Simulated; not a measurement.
Molecular dynamics of Al$_{4}$H$_{11}$O$_{12}$, charge -1

The input (input.yaml):

```yaml
accuracy: low
crystal:
  lattice:
    - [-3.298566, 2.31085, 4.841484]
    - [4.210913, -2.144366, 4.841484]
    - [2.569679, 4.455216, 0.0]
  atoms:
    - { symbol: Al, position: [0.0823175, 0.9198405, 0.2516755] }
    - { symbol: Al, position: [0.4176825, 0.5801595, 0.2483245] }
    - { symbol: H, position: [0.5628635, 0.2349345, 0.3510505] }
    - { symbol: H, position: [0.474332, 0.932508, 0.15657] }
    - { symbol: H, position: [0.9371365, 0.2650655, 0.1489495] }
    - { symbol: H, position: [0.025668, 0.567492, 0.34343] }
    - { symbol: H, position: [0.2333335, 0.3525715, 0.9847145] }
    - { symbol: O, position: [0.0402685, 0.1699045, 0.0562405] }
    - { symbol: O, position: [0.6332975, 0.1507825, 0.8910495] }
    - { symbol: O, position: [0.8667025, 0.3492175, 0.6089505] }
    - { symbol: O, position: [0.3180155, 0.4664295, 0.9486325] }
    - { symbol: O, position: [0.4597315, 0.3300955, 0.4437595] }
    - { symbol: O, position: [0.1819845, 0.0335705, 0.5513675] }
    - { symbol: Al, position: [0.5823175, 0.4198405, 0.7516755] }
    - { symbol: Al, position: [0.9176825, 0.0801595, 0.7483245] }
    - { symbol: H, position: [0.0628635, 0.7349345, 0.8510505] }
    - { symbol: H, position: [0.974332, 0.432508, 0.65657] }
    - { symbol: H, position: [0.4371365, 0.7650655, 0.6489495] }
    - { symbol: H, position: [0.525668, 0.067492, 0.84343] }
    - { symbol: H, position: [0.7666665, 0.6474285, 0.0152855] }
    - { symbol: H, position: [0.7333335, 0.8525715, 0.4847145] }
    - { symbol: O, position: [0.5402685, 0.6699045, 0.5562405] }
    - { symbol: O, position: [0.1332975, 0.6507825, 0.3910495] }
    - { symbol: O, position: [0.3667025, 0.8492175, 0.1089505] }
    - { symbol: O, position: [0.8180155, 0.9664295, 0.4486325] }
    - { symbol: O, position: [0.9597315, 0.8300955, 0.9437595] }
    - { symbol: O, position: [0.6819845, 0.5335705, 0.0513675] }
total_charge: -1
basis:
  ecutwfc: 420.0
kpoints:
  mp_grid: { grid: [2, 1, 2] }
hamiltonian:
  xc: pbesol
scf:
  occupations: { method: fermi_dirac, width: 0.05 }
  lower_state_search: "off"
md:
  timestep: 0.5
  n_steps: 310
  ensemble: nvt_langevin
  temperature: 1200.0
  initial_velocities: maxwell_boltzmann
  seed: 831790
  friction: 0.02
```

Run as:

```bash
$ dft run input.yaml --threads 1 --pin off --max-ram 3072MiB --backend cpu --events-out ev --progress --plain --runs-dir out
```

It starts from an unrelaxed structure (largest force component 2.21 eV/Å).

Output, in part (step lines):

```
md step     0: t =     0.00 fs  T =  1155.6 K  F+E_penalty+E_count = -9012.73467902 eV  E_kin = 4.032912 eV  (10 SCF iters)
md step     1: t =     0.50 fs  T =  1104.2 K  F+E_penalty+E_count = -9012.60943892 eV  E_kin = 3.853512 eV  (8 SCF iters)
md step     2: t =     1.00 fs  T =   989.7 K  F+E_penalty+E_count = -9012.33666294 eV  E_kin = 3.454110 eV  (8 SCF iters)
md step     3: t =     1.50 fs  T =   924.6 K  F+E_penalty+E_count = -9012.04774206 eV  E_kin = 3.226738 eV  (8 SCF iters)
md step     4: t =     2.00 fs  T =   843.6 K  F+E_penalty+E_count = -9011.82769807 eV  E_kin = 2.944171 eV  (8 SCF iters)
md step     5: t =     2.50 fs  T =   783.1 K  F+E_penalty+E_count = -9011.72801142 eV  E_kin = 2.732953 eV  (6 SCF iters)
md step     6: t =     3.00 fs  T =   730.4 K  F+E_penalty+E_count = -9011.74655154 eV  E_kin = 2.549002 eV  (6 SCF iters)
md step     7: t =     3.50 fs  T =   758.9 K  F+E_penalty+E_count = -9011.83127049 eV  E_kin = 2.648431 eV  (7 SCF iters)
[... lines left out ...]
md step   310: t =   155.00 fs  T =  1117.0 K  F+E_penalty+E_count = -9008.60163269 eV  E_kin = 3.898377 eV  (8 SCF iters)
```

The steps, from the saved trajectory:

```json
{"time (fs)": "0.0", "T (K)": "1156", "potential energy less start (eV)": "0.000"}
{"time (fs)": "5.0", "T (K)": "847", "potential energy less start (eV)": "0.696"}
{"time (fs)": "10.0", "T (K)": "618", "potential energy less start (eV)": "1.655"}
{"time (fs)": "15.0", "T (K)": "652", "potential energy less start (eV)": "1.942"}
{"time (fs)": "20.0", "T (K)": "611", "potential energy less start (eV)": "2.199"}
{"time (fs)": "25.0", "T (K)": "617", "potential energy less start (eV)": "2.473"}
{"time (fs)": "30.0", "T (K)": "625", "potential energy less start (eV)": "2.357"}
{"time (fs)": "35.0", "T (K)": "795", "potential energy less start (eV)": "2.381"}
{"time (fs)": "40.0", "T (K)": "972", "potential energy less start (eV)": "2.184"}
{"time (fs)": "45.0", "T (K)": "1016", "potential energy less start (eV)": "2.124"}
{"time (fs)": "50.0", "T (K)": "911", "potential energy less start (eV)": "2.492"}
{"time (fs)": "55.0", "T (K)": "916", "potential energy less start (eV)": "2.361"}
{"time (fs)": "60.0", "T (K)": "1143", "potential energy less start (eV)": "2.239"}
{"time (fs)": "65.0", "T (K)": "1087", "potential energy less start (eV)": "2.465"}
{"time (fs)": "70.0", "T (K)": "900", "potential energy less start (eV)": "3.194"}
{"time (fs)": "75.0", "T (K)": "743", "potential energy less start (eV)": "3.392"}
{"time (fs)": "80.0", "T (K)": "870", "potential energy less start (eV)": "2.790"}
{"time (fs)": "85.0", "T (K)": "1234", "potential energy less start (eV)": "2.459"}
{"time (fs)": "90.0", "T (K)": "1137", "potential energy less start (eV)": "2.894"}
{"time (fs)": "95.0", "T (K)": "945", "potential energy less start (eV)": "3.678"}
{"time (fs)": "100.0", "T (K)": "828", "potential energy less start (eV)": "3.805"}
{"time (fs)": "105.0", "T (K)": "1078", "potential energy less start (eV)": "3.371"}
{"time (fs)": "110.0", "T (K)": "1038", "potential energy less start (eV)": "3.760"}
{"time (fs)": "115.0", "T (K)": "933", "potential energy less start (eV)": "3.495"}
{"time (fs)": "120.0", "T (K)": "1245", "potential energy less start (eV)": "2.723"}
{"time (fs)": "125.0", "T (K)": "1224", "potential energy less start (eV)": "2.457"}
{"time (fs)": "130.0", "T (K)": "1234", "potential energy less start (eV)": "2.670"}
{"time (fs)": "135.0", "T (K)": "1458", "potential energy less start (eV)": "2.205"}
{"time (fs)": "140.0", "T (K)": "1427", "potential energy less start (eV)": "2.126"}
{"time (fs)": "145.0", "T (K)": "1274", "potential energy less start (eV)": "3.197"}
{"time (fs)": "150.0", "T (K)": "1087", "potential energy less start (eV)": "3.833"}
{"time (fs)": "155.0", "T (K)": "1117", "potential energy less start (eV)": "4.133"}
```

The run went to its last step. A run of 0.15 ps of so small a system gives no equilibrium averages. Limits of this set-up: coarse k mesh, low accuracy level, charged cell in a uniform background, uncorrected.

Mean squared displacements from the first frame to the last, about the centre of mass: Al 0.05 Å², H 0.77 Å², O 0.08 Å².

Last frame:

```xyz
27
Lattice="-3.2986 2.3108 4.8415 4.2109 -2.1444 4.8415 2.5697 4.4552 0.0000" Properties=species:S:1:pos:R:3
Al 4.153 -0.841 4.870
Al 1.717 0.901 4.871
H 1.801 2.838 3.149
H 2.656 -0.663 6.822
H -2.003 2.290 6.034
H 3.388 0.536 2.923
H 2.943 4.455 3.160
O 0.351 -0.170 1.174
O 0.782 5.108 3.704
O 0.390 4.119 6.101
O 3.381 3.940 3.822
O 1.333 2.558 3.949
O 0.987 2.326 1.227
Al 1.893 3.658 5.271
Al -0.932 5.108 5.082
H 5.212 2.129 3.560
H 0.118 4.361 7.085
H 3.667 1.920 6.224
H 1.366 5.531 4.350
H 0.367 0.710 7.046
H 2.471 1.609 7.813
O 2.615 2.007 6.098
O 3.416 0.565 3.906
O 2.658 -0.491 5.771
O 2.482 1.429 8.855
O 2.721 4.570 8.820
O 0.347 0.544 5.994
```

The run took 16 min on 1 thread of Arm Neoverse V1, on a shared host, peak memory 0.47 GiB.
